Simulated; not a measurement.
# Sb: response to strain

Aim: deform Sb (equal xx and yy strain of -1 %) and compute stress, forces and field gradients with LAPW, PAW and all-electron datasets made for the crystal.

Program: an electronic-structure code. Level of theory: DFT PBE, scalar-relativistic. These are calculated values, not measurements.

**1. The starting structure**

The structure is hexagonal, space group P6_3/mmc (No. 194). Conventional cell: a = 3.369 Å, b = 3.369 Å, c = 5.330 Å, α = 90.00°, β = 90.00°, γ = 120.00°. Sb (site symmetry -6m2) has 12 Sb at 3.30 to 3.37 Å as nearest neighbours.

Structure file:

```xyz
2
Lattice="3.3690 0.0000 0.0000 -1.6845 2.9176 0.0000 0.0000 0.0000 5.3300" Properties=species:S:1:pos:R:3 pbc="T T T"
Sb    0.0000    1.9451    1.3325
Sb    1.6845    0.9725    3.9975
```

Atoms are numbered in the order of the input: Sb1, Sb2.

**2. After the deformation**

Space group P6_3/mmc before, P6_3/mmc after.

**3. All-electron LAPW**

Input file input.yaml:

```yaml
crystal:
  lattice:
    - [3.3353101777, 0.0, 0.0]
    - [-1.6676550889, 2.8884633434, 0.0]
    - [0.0, 0.0, 5.33]
  atoms:
    - { symbol: Sb, position: [0.3333333333, 0.6666666667, 0.25] }
    - { symbol: Sb, position: [0.6666666667, 0.3333333333, 0.75] }
kpoints:
  mp_grid: { grid: [12, 12, 7] }
  band_path:
    path:
      - [0.0, 0.0, 0.0]
      - [0.5, 0.0, 0.0]
      - [0.3333333333, 0.3333333333, 0.0]
      - [0.0, 0.0, 0.0]
      - [0.0, 0.0, 0.5]
      - [0.5, 0.0, 0.5]
      - [0.3333333333, 0.3333333333, 0.5]
      - [0.0, 0.0, 0.5]
      - [0.5, 0.0, 0.5]
    npoints: 5
scf:
  occupations: { method: fermi_dirac, width: 0.05 }
hamiltonian:
  xc: pbe
  pseudopotentials: { kind: all_electron, lapw: { basis_error: 0.0005 } }
output:
  forces: true
  stress: true
  eigenvalues: true
```

The run is started by

```bash
> dft run input.yaml --threads 1 --pin off --max-ram 3072MiB --backend cpu --events-out ev --progress --plain --runs-dir out
```

What it wrote, shortened:

```text
LAPW: plane waves up to 6.864 Å⁻¹, error target 5.0e-4 eV per atom; small_component_spin mean_spin; Sb in spheres of 1.644 Å, 23 of its electrons in bands, Dirac shells []
[...]
Pseudopotentials: kind: all_electron
Pseudopotential: Sb, LAPW, valence charge 23, Koelling and Harmon's equation, gaussian nucleus
Functional definition: PBE
[...]
Crystal: 2 atoms, lattice volume = 51.349 Å³
Basis set: ecut = 179.51763601415553 eV, 287 PW (Γ), exchange–correlation at level 2
Bands: 28, of which v1, the nominal top of the filled ones, is band 23 counted from 1 (22 counted from 0)
Symmetry: 24 space group operations
Space group: P63/mmc (ITA 194), of the structure as read, at distance tolerance 3.7e-5 Å
k-points: 76 of 1008
[...]
SCF iter   1: F=—  HF=-352735.790019 eV  |F-HF|=—  |Δ(HF+E_count)|=         —  Δρ=4.41e-3  dr2=5.77e-3  ethr=1.25e-5  ⟨swp⟩=3.9  Hψ=15230  notcnv=0
[...]
SCF iter   7: F=-352735.776811 eV  HF=-352735.776811 eV  |F-HF|=9.84e-9  |Δ(HF+E_count)|=   2.19e-7  Δρ=7.00e-6  dr2=2.55e-8  ethr=9.31e-10  ⟨swp⟩=3.0  Hψ=6530  notcnv=0
[...]
NSCF: frozen V_eff on 41 k-points
SCF converged after 7 iterations
Free energy (F): -352735.776811 eV
[...]
E sigma→0 (E₀):  -352735.770918 eV
Entropy (-TS):   -0.011786 eV (-5.893 meV/atom)
Fermi energy:    15.595949 eV
[...]
--- Forces (eV/Å), atoms counted from 1 ---
  atom   1  Sb    -0.00000000    -0.00000000     0.00000000
  atom   2  Sb     0.00000000     0.00000000     0.00000000
[...]
--- Stress (GPa, compression-positive) ---
        4.920904      -0.000000       0.000000
       -0.000000       4.920904       0.000000
        0.000000       0.000000       3.825146
  P = ⅓ Tr σ = 4.5557 GPa (45.557 kbar)
--- Band table (eV; the first three rows and the last of 76) ---
[...]
```

It took 9.8 s on 1 thread of Intel Xeon 6975P-C (Granite Rapids), shared host; peak memory 0.41 GiB.

This run gives: pressure 4.56 GPa; no gap.

**4. PAW on the default files**

Input file input.yaml:

```yaml
crystal:
  lattice:
    - [3.3353101777, 0.0, 0.0]
    - [-1.6676550889, 2.8884633434, 0.0]
    - [0.0, 0.0, 5.33]
  atoms:
    - { symbol: Sb, position: [0.3333333333, 0.6666666667, 0.25] }
    - { symbol: Sb, position: [0.6666666667, 0.3333333333, 0.75] }
kpoints:
  mp_grid: { grid: [12, 12, 7] }
scf:
  occupations: { method: fermi_dirac, width: 0.05 }
hamiltonian:
  xc: pbe
  pseudopotentials: { kind: paw }
output:
  forces: true
  stress: true
  eigenvalues: true
  efg: { contact_densities: true }
  write_density: true
  write_potential: true
  elf: true
  volumetric_format: npy
```

The run is started by

```bash
> dft run input.yaml --threads 1 --pin off --max-ram 3072MiB --backend cpu --events-out ev --progress --plain --runs-dir out
```

What it wrote, shortened:

```text
Sb: output.efg is read without spin–orbit coupling, which moves field gradients at and beside such atoms by some per cent and up to a factor of two; PAW files take it under magnetization.noncollinear and magnetization.spin_orbit
[...]
Pseudopotentials: kind: paw
Pseudopotential: Sb, paw, valence charge 15, recommended cutoff 420 eV (normal)
[... 1 set-up line as earlier in the session ...]
[...]
Crystal: 2 atoms, lattice volume = 51.349 Å³
Basis set: ecut = 420 eV, 989 PW (Γ), exchange–correlation on 48×48×72 points (8 copies of the dense FFT grid, shifted against one another)
Bands: 19, of which v1, the nominal top of the filled ones, is band 15 counted from 1 (14 counted from 0)
[... 2 set-up lines as earlier in the session ...]
k-points: 76 of 1008
[...]
  atom   1  Sb    -0.00000000    -0.00000000     0.00000000
  atom   2  Sb     0.00000000     0.00000000     0.00000000
[...]
--- Stress (GPa, compression-positive) ---
        4.918230      -0.000000       0.000000
       -0.000000       4.918230       0.000000
        0.000000       0.000000       3.821724
  P = ⅓ Tr σ = 4.5527 GPa (45.527 kbar)
--- PAW observables at the nuclei: V_zz in 10²¹ V/m², potentials from the cell's mean, atoms counted from 1 ---
  atom   1  Sb V_zz =    +2.186480   η = 0.0000   by run symmetry: allowed
            electrostatic potential = -8412.619966 V   contact ρ = 1350148.569516 e/Å³
  atom   2  Sb V_zz =    +2.186480   η = 0.0000   by run symmetry: allowed
            electrostatic potential = -8412.619966 V   contact ρ = 1350148.569516 e/Å³
--- Band table (eV; the first three rows and the last of 76) ---
  k-point 0: bands = ["-16.8813", "-16.8751", "-16.8640", "-16.8640", "-16.8591", "-16.8591", "-16.8586", "-16.8586", "-16.7942", "-16.7942", "-0.8451", "3.4183", "6.3820", "16.0143", "16.0143", "17.8281", "17.8281", "18.5753", "20.2396"]
[...]
```

Wall time 2.9 s (1 thread of Intel Xeon 6975P-C (Granite Rapids), shared host); peak memory 0.42 GiB.

Read from it: pressure 4.55 GPa; no gap; Vzz Sb1 2.19 (η = 0.00) (10²¹ V/m²).

Density in a lattice plane of the grid's cell (edges 3.34 and 5.33 Å, at 0.333 of the third edge), which holds Sb.

Values in e/Å³, 12 rows by 8 columns:
```
 0.18  0.12  0.13  0.23  0.47  0.79  0.70  0.37
 0.30  0.16  0.18  0.45  1.93  6.55  4.96  1.07
 0.38  0.18  0.22  0.62  4.38 18.09 13.32  2.01
 0.30  0.16  0.18  0.45  1.84  6.10  4.64  1.04
 0.19  0.12  0.13  0.23  0.47  0.76  0.68  0.37
 0.14  0.13  0.13  0.15  0.19  0.23  0.22  0.18
 0.19  0.22  0.21  0.17  0.14  0.12  0.13  0.15
 0.30  0.43  0.40  0.27  0.16  0.12  0.12  0.18
 0.38  0.58  0.54  0.33  0.18  0.12  0.13  0.21
 0.30  0.43  0.40  0.27  0.16  0.12  0.12  0.18
 0.18  0.22  0.21  0.17  0.14  0.12  0.13  0.15
 0.14  0.13  0.13  0.15  0.19  0.22  0.21  0.17
```
Columns run along the first of these edges and rows up along the second, over one cell in 8 and 12 even steps from the bottom left corner. Atoms in the plane (fractional): Sb at (0.67, 0.75).

ELF in the same plane.

Values, 12 rows by 8 columns:
```
0.39 0.22 0.26 0.42 0.39 0.35 0.36 0.41
0.43 0.32 0.37 0.40 0.26 0.07 0.10 0.33
0.41 0.36 0.40 0.38 0.13 0.00 0.01 0.25
0.43 0.32 0.37 0.40 0.26 0.05 0.09 0.33
0.39 0.22 0.27 0.42 0.39 0.36 0.37 0.41
0.28 0.26 0.26 0.30 0.38 0.41 0.40 0.35
0.39 0.42 0.41 0.36 0.26 0.22 0.23 0.28
0.43 0.40 0.40 0.42 0.31 0.19 0.21 0.37
0.41 0.38 0.39 0.41 0.34 0.20 0.22 0.40
0.43 0.40 0.41 0.42 0.31 0.19 0.21 0.37
0.39 0.42 0.41 0.35 0.26 0.22 0.23 0.28
0.27 0.25 0.25 0.29 0.38 0.42 0.42 0.35
```
Columns run along the first of these edges and rows up along the second, over one cell in 8 and 12 even steps from the bottom left corner. Atoms in the plane (fractional): Sb at (0.67, 0.75).

Both are smooth fields of the valence electrons: close to the nuclei they are not physical.

The highest ELF values outside the cores: 0.46 beside Sb, off the lines to its neighbours, 1.3 Å from Sb.

**5. All-electron PAW on datasets made for the crystal**

Changes to input.yaml since step 4:

```diff
@@ -14,3 +14,3 @@
   xc: pbe
-  pseudopotentials: { kind: paw }
+  pseudopotentials: { kind: all_electron, datasets: crystal }
 output:
@@ -20,5 +20 @@
   efg: { contact_densities: true }
-  write_density: true
-  write_potential: true
-  elf: true
-  volumetric_format: npy
```

The run is started by

```bash
> dft run input.yaml --threads 1 --pin off --max-ram 3072MiB --backend cpu --events-out ev --progress --plain --runs-dir out
```

What it wrote, shortened:

```text
[...]
Sb: output.efg is read without spin–orbit coupling, which moves field gradients at and beside such atoms by some per cent and up to a factor of two; PAW files take it under magnetization.noncollinear and magnetization.spin_orbit
[...]
[... 1 set-up line as earlier in the session ...]
Pseudopotential: Sb, paw, valence charge 15, recommended cutoff 180 eV (normal), Koelling and Harmon's equation, gaussian nucleus
[... 1 set-up line as earlier in the session ...]
[...]
Crystal: 2 atoms, lattice volume = 51.349 Å³
Basis set: ecut = 180 eV, 287 PW (Γ), exchange–correlation on 30×30×48 points (8 copies of the dense FFT grid, shifted against one another)
Bands: 9, of which v1, the nominal top of the filled ones, is band 5 counted from 1 (4 counted from 0)
[... 2 set-up lines as earlier in the session ...]
k-points: 76 of 1008
[...]
       -0.000000       4.920255       0.000000
        0.000000       0.000000       3.825114
  P = ⅓ Tr σ = 4.5552 GPa (45.552 kbar)
  It holds what live shells' own plane waves past their cutoff add
--- PAW observables at the nuclei: V_zz in 10²¹ V/m², potentials from the cell's mean, atoms counted from 1 ---
  atom   1  Sb V_zz =    +2.165150   η = 0.0000   by run symmetry: allowed
            electrostatic potential = -8412.577940 V   contact ρ = 1350033.557781 e/Å³
  atom   2  Sb V_zz =    +2.165150   η = 0.0000   by run symmetry: allowed
            electrostatic potential = -8412.577940 V   contact ρ = 1350033.557781 e/Å³
--- Band table (eV; the first three rows and the last of 76) ---
  k-point 0: bands = ["2.2548", "6.5166", "9.4787", "19.1106", "19.1106", "20.9241", "20.9241", "21.6705", "23.3481"]
[...]
  guard bands above this table: 0 of the run's 9 bands, where the rule asks 2: the bands that hold charge and the lowest empty level above them stay in the table. A level can be missing at the table's top as with no guard band: raise scf.n_extra_bands
```

It took 3.3 s on 1 thread of Intel Xeon 6975P-C (Granite Rapids), shared host; peak memory 0.44 GiB.

This run gives: pressure 4.56 GPa; no gap; Vzz Sb1 2.17 (η = 0.00) (10²¹ V/m²).

**6. Side by side**

Stress (GPa, compression positive):

```
          method    xx    yy    zz    yz    xz    xy
            LAPW  4.92  4.92  3.83  0.00  0.00  0.00
             PAW  4.92  4.92  3.82  0.00  0.00  0.00
crystal datasets  4.92  4.92  3.83  0.00  0.00  0.00
```

```
          method  pressure (GPa)  Vzz Sb1 (10²¹ V/m²)  SCF cycles, all passes
            LAPW            4.56                    –                       7
             PAW            4.55                 2.19                       6
crystal datasets            4.56                 2.17                       6
```

**7. Outcome**

```
                                 quantity                                           value
                                 pressure  LAPW 4.56, PAW 4.55, crystal datasets 4.56 GPa
largest shear or deviatoric stress (LAPW)                                        0.73 GPa
```

What this shows: The largest part of the stress beyond the pressure is 0.73 GPa in size, in the zz component; the atoms are carried along and not relaxed. No run of the undeformed cell stands beside it, so the pressure holds what the given cell had before the change. PAW: stress within 0.01 GPa of LAPW. Crystal datasets: stress within 0.01 GPa of LAPW. Spin-orbit coupling is left out, though the cell holds Sb; in elements this heavy it can shift bands and gaps by tenths of an eV.
